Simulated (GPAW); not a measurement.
# CaB2 (P6/mmm) in GPAW: relaxation of cell and atoms with LDA

Aim: the relaxation of cell and atoms of CaB2 with LDA.

All numbers are computed with GPAW 26.7.0; they aren't measurements. Logs are shortened: lines on timing, memory, paths and dates and some standing lists are left out, and cuts for length are marked. The log counts tension as positive stress, the text compression.

## Step 1: Starting point

It takes space group P6/mmm (No. 191, hexagonal). The conventional cell has a = 3.226 Å, b = 3.226 Å, c = 4.067 Å, α = 90.00°, β = 90.00°, γ = 120.00°. Around Ca (site symmetry 6/mmm) lie 12 B at 2.76 Å. Around B (site symmetry -6m2) lie 3 B at 1.86 Å.

The cell comes from a database or a generator and needn't be the stable form of this composition.

## Step 2: Relaxation of cell and atoms, LDA

File run.py:

```python
from ase.filters import FrechetCellFilter
from ase.io import read, write
from ase.optimize import BFGS
from gpaw import GPAW, PW

atoms = read('POSCAR')

calc = GPAW(mode=PW(800),
            xc='LDA',
            kpts={'size': (9, 9, 7), 'gamma': True},
            occupations={'name': 'fermi-dirac', 'width': 0.05},
            nbands=17,
            convergence={'density': 1e-05, 'forces': 0.0001},
            maxiter=150,
            txt='gpaw.txt')
atoms.calc = calc
opt = BFGS(FrechetCellFilter(atoms), trajectory='relax.traj', logfile='-')
done = opt.run(fmax=0.02, steps=60)
calc.write('gs.gpw')
write('result.traj', atoms)
print('Converged:', done)
print('Cell:', atoms.cell.cellpar().round(4))
print('Volume:', round(atoms.get_volume(), 4))
print(atoms.get_scaled_positions().round(5))
```

File POSCAR:

```
CaB2
1.0
    3.2264302843      0.0000000000      0.0000000000
   -1.6132151421      2.7941705897      0.0000000000
    0.0000000000      0.0000000000      4.0673920000
Ca B
1 2
Direct
    0.0000000000      0.0000000000      0.0000000000
    0.6666666667      0.3333333333      0.5000000000
    0.3333333333      0.6666666667      0.5000000000
```

Potentials or basis: the program's PAW data sets (release 1.2.1) made for this functional, pw.

Started as:

```console
$ OMP_NUM_THREADS=1 python run.py
```

gpaw.txt:

```text
__  _  _
 | _ |_)|_||  |
 |__||  | ||/\| - 26.7.0

Input parameters:
  mode=PW(ecut=800.0),
  convergence={'density': 1e-05, 'forces': 0.0001},
  kpts=MonkhorstPack(size=(9, 9, 7), gamma=True),
  maxiter=150,
  nbands=17,
  occupations=Occupations(name='fermi-dirac', width=0.05),
  xc=XC(name='LDA')

Diagonalizing LCAO Hamiltonian
Converting LCAO to pw mode

         B  B

       Ca

Atoms  # Å, Bohr magnetons
|   | symbol |         x |        y |        z |    initial magnetic moments |
|---|--------|-----------|----------|----------|-----------------------------|
| 0 |     Ca |  0.000000 | 0.000000 | 0.000000 | ( 0.0000,  0.0000,  0.0000) |
| 1 |      B |  1.613215 | 0.931390 | 2.033696 | ( 0.0000,  0.0000,  0.0000) |
| 2 |      B | -0.000000 | 1.862780 | 2.033696 | ( 0.0000,  0.0000,  0.0000) |

Unit cell  # Å
| periodic |         x |        y |        z |  lengths |     angles |
|----------|-----------|----------|----------|----------|------------|
|      yes |  3.226430 | 0.000000 | 0.000000 | 3.226430 |  90.000000 |
|      yes | -1.613215 | 2.794171 | 0.000000 | 3.226430 |  90.000000 |
|      yes |  0.000000 | 0.000000 | 4.067392 | 4.067392 | 120.000000 |
[... 162 lines left out ...]
SCF iterations
|iter     | |      energy | eigst |  dens |force |
|---------|-|-------------|-------|-------|------|
|iter:   1| |  -18.804950 | +0.27 |       |      |
|iter:   2| |  -18.577542 | -1.81 | -0.99 |      |
|iter:   3| |  -17.831782 | -1.43 | -1.04 |      |
|iter:   4| |  -17.829326 | -3.42 | -1.73 |      |
|iter:   5| |  -17.829916c| -3.90 | -2.02 |      |
|iter:   6| |  -17.829899c| -5.18 | -2.91 |      |
|iter:   7| |  -17.829893c| -6.58 | -3.59 |      |
|iter:   8| |  -17.829893c| -8.09c| -4.36 |      |
|iter:   9| |  -17.829893c| -8.56c| -4.91 |      |
|iter:  10| |  -17.829893c| -9.55c| -6.05c|      |
|iter:  11| |  -17.829893c|-10.27c| -6.72c|-16.38c|

Converged in 11 steps
Energy contributions relative to reference atoms: (reference = -19791.641422)

Energy contributions:
  Kinetic:          11.503611
  Coulomb:          -6.162814
  Zero:             -0.711279
  External:          0.000000
  Xc:              -22.455279
  Entropy:          -0.008265
  Spinorbit:         0.000000
  ----------------------------
  Free energy:     -17.834026
  Extrapolated:    -17.829893
[... 27 lines left out ...]
Stress tensor  # eV/Ang^3
|         x |         y |        z |
|-----------|-----------|----------|
|  0.042815 | -0.000000 | 0.000000 |
| -0.000000 |  0.042815 | 0.000000 |
|  0.000000 |  0.000000 | 0.037444 |

Forces  # eV/Ang
|       x |        y |       z |
|---------|----------|---------|
| 0.00000 |  0.00000 | 0.00000 |  # Ca   0
| 0.00000 | -0.00000 | 0.00000 |  # B    1
| 0.00000 |  0.00000 | 0.00000 |  # B    2

Interpolating wave functions to new cell

         B  B

       Ca

Atoms  # Å, Bohr magnetons
|   | symbol |         x |        y |        z |    initial magnetic moments |
|---|--------|-----------|----------|----------|-----------------------------|
| 0 |     Ca |  0.000000 | 0.000000 | 0.000000 | ( 0.0000,  0.0000,  0.0000) |
| 1 |      B |  1.609200 | 0.929072 | 2.029269 | ( 0.0000,  0.0000,  0.0000) |
| 2 |      B | -0.000000 | 1.858144 | 2.029269 | ( 0.0000,  0.0000,  0.0000) |

Unit cell  # Å
| periodic |         x |        y |        z |  lengths |     angles |
|----------|-----------|----------|----------|----------|------------|
|      yes |  3.218400 | 0.000000 | 0.000000 | 3.218400 |  90.000000 |
|      yes | -1.609200 | 2.787216 | 0.000000 | 3.218400 |  90.000000 |
|      yes |  0.000000 | 0.000000 | 4.058537 | 4.058537 | 120.000000 |
[... 215 lines left out ...]
Stress tensor  # eV/Ang^3
|         x |         y |        z |
|-----------|-----------|----------|
|  0.037540 | -0.000000 | 0.000000 |
| -0.000000 |  0.037540 | 0.000000 |
|  0.000000 |  0.000000 | 0.032956 |

Forces  # eV/Ang
|        x |        y |       z |
|----------|----------|---------|
|  0.00000 |  0.00000 | 0.00000 |  # Ca   0
| -0.00000 |  0.00000 | 0.00000 |  # B    1
| -0.00000 | -0.00000 | 0.00000 |  # B    2

Interpolating wave functions to new cell

         B  B

       Ca

Atoms  # Å, Bohr magnetons
|   | symbol |         x |         y |         z |    initial magnetic moments |
|---|--------|-----------|-----------|-----------|-----------------------------|
| 0 |     Ca | -0.000000 | -0.000000 | -0.000000 | ( 0.0000,  0.0000,  0.0000) |
| 1 |      B |  1.582270 |  0.913524 |  1.999424 | ( 0.0000,  0.0000,  0.0000) |
| 2 |      B | -0.000000 |  1.827048 |  1.999424 | ( 0.0000,  0.0000,  0.0000) |

Unit cell  # Å
| periodic |         x |        y |        z |  lengths |     angles |
|----------|-----------|----------|----------|----------|------------|
|      yes |  3.164540 | 0.000000 | 0.000000 | 3.164540 |  90.000000 |
|      yes | -1.582270 | 2.740572 | 0.000000 | 3.164540 |  90.000000 |
|      yes |  0.000000 | 0.000000 | 3.998849 | 3.998849 | 120.000000 |
[... 214 lines left out ...]
No gap
No difference between direct/indirect transitions

Stress tensor  # eV/Ang^3
|         x |         y |         z |
|-----------|-----------|-----------|
| -0.001929 |  0.000000 |  0.000000 |
|  0.000000 | -0.001929 |  0.000000 |
|  0.000000 |  0.000000 | -0.001603 |

Forces  # eV/Ang
|        x |        y |       z |
|----------|----------|---------|
|  0.00000 |  0.00000 | 0.00000 |  # Ca   0
| -0.00000 | -0.00000 | 0.00000 |  # B    1
|  0.00000 |  0.00000 | 0.00000 |  # B    2

Interpolating wave functions to new cell

         B  B

       Ca

Atoms  # Å, Bohr magnetons
|   | symbol |         x |         y |         z |    initial magnetic moments |
|---|--------|-----------|-----------|-----------|-----------------------------|
| 0 |     Ca | -0.000000 | -0.000000 | -0.000000 | ( 0.0000,  0.0000,  0.0000) |
| 1 |      B |  1.583501 |  0.914235 |  2.000780 | ( 0.0000,  0.0000,  0.0000) |
| 2 |      B | -0.000000 |  1.828470 |  2.000780 | ( 0.0000,  0.0000,  0.0000) |

Unit cell  # Å
| periodic |         x |        y |         z |  lengths |     angles |
|----------|-----------|----------|-----------|----------|------------|
|      yes |  3.167002 | 0.000000 |  0.000000 | 3.167002 |  90.000000 |
|      yes | -1.583501 | 2.742704 | -0.000000 | 3.167002 |  90.000000 |
|      yes |  0.000000 | 0.000000 |  4.001561 | 4.001561 | 120.000000 |

Number of symmetries: 24
Symmetry operations  # r_c * U_cc + t_c -> r_c
|    | kind |            matrix            |
|----|------|------------------------------|
|  0 |  σ   |  1, 1, 0,  0,-1, 0,  0, 0, 1 |
|  1 |  C2  |  1, 1, 0,  0,-1, 0,  0, 0,-1 |
|  2 |  C6  |  1, 1, 0, -1, 0, 0,  0, 0, 1 |
|  3 |  S6  |  1, 1, 0, -1, 0, 0,  0, 0,-1 |
|  4 |  E   |  1, 0, 0,  0, 1, 0,  0, 0, 1 |
|  5 |  σ   |  1, 0, 0,  0, 1, 0,  0, 0,-1 |
|  6 |  σ   |  1, 0, 0, -1,-1, 0,  0, 0, 1 |
|  7 |  C2  |  1, 0, 0, -1,-1, 0,  0, 0,-1 |
|  8 |  σ   |  0, 1, 0,  1, 0, 0,  0, 0, 1 |
[... 200 lines left out ...]
Stress tensor  # eV/Ang^3
|         x |         y |        z |
|-----------|-----------|----------|
|  0.000035 | -0.000000 | 0.000000 |
| -0.000000 |  0.000035 | 0.000000 |
|  0.000000 |  0.000000 | 0.000142 |

Forces  # eV/Ang
|       x |        y |       z |
|---------|----------|---------|
| 0.00000 | -0.00000 | 0.00000 |  # Ca   0
| 0.00000 |  0.00000 | 0.00000 |  # B    1
| 0.00000 | -0.00000 | 0.00000 |  # B    2

# Writing to gs.gpw (mode='')
```

stdout:

```text
Step          Energy          fmax
BFGS:    0      -17.834026        0.523315
BFGS:    1      -17.843880        0.455563
BFGS:    2      -17.872823        0.022294
BFGS:    3      -17.872980        0.001645
Converged: True
Cell: [  3.167    3.167    4.0016  90.      90.     120.    ]
Volume: 34.7582
[[0.      0.      0.     ]
 [0.66667 0.33333 0.5    ]
 [0.33333 0.66667 0.5    ]]
```

Run time: 73 s. Hardware: 1 thread of Arm Neoverse V2, shared host; peak memory 0.24 GiB.

Results:

| Item | Value |
| --- | --- |
| Free energy | -17.8730 eV |
| Relaxed volume | 11.59 Å³/atom |
| Relaxed cell | a = 3.167 Å, b = 3.167 Å, c = 4.002 Å, α = 90.00°, β = 90.00°, γ = 120.00° |
| Space group after relaxing (to 0.05 Å) | P6/mmm (No. 191) |
| Energy gained by relaxing | 12.9 meV/atom |
| Ionic steps | 4 |
| Pressure after relaxing | 0.0 GPa |
| Band gap on the k mesh | none (metal or under the smearing width) |

Step by step:
| step | energy change (eV) | largest force (eV/Å) | pressure (GPa) | volume (Å³) |
| --- | --- | --- | --- | --- |
| 1 | 0.0000 | 0.0000 | -6.57 | 36.67 |
| 2 | -0.0098 | 0.0000 | -5.77 | 36.41 |
| 3 | -0.0385 | 0.0000 | 0.29 | 34.68 |
| 4 | -0.0386 | 0.0000 | -0.01 | 34.76 |

Final structure:
```
Ca B
1.0
     3.16700    0.00000    0.00000
    -1.58350    2.74270    0.00000
     0.00000    0.00000    4.00156
Ca B
1 2
Direct
  0.00000 0.00000 0.00000
  0.66667 0.33333 0.50000
  0.33333 0.66667 0.50000
```

Caveat: the real-space grid changes only in steps as the cell moves.
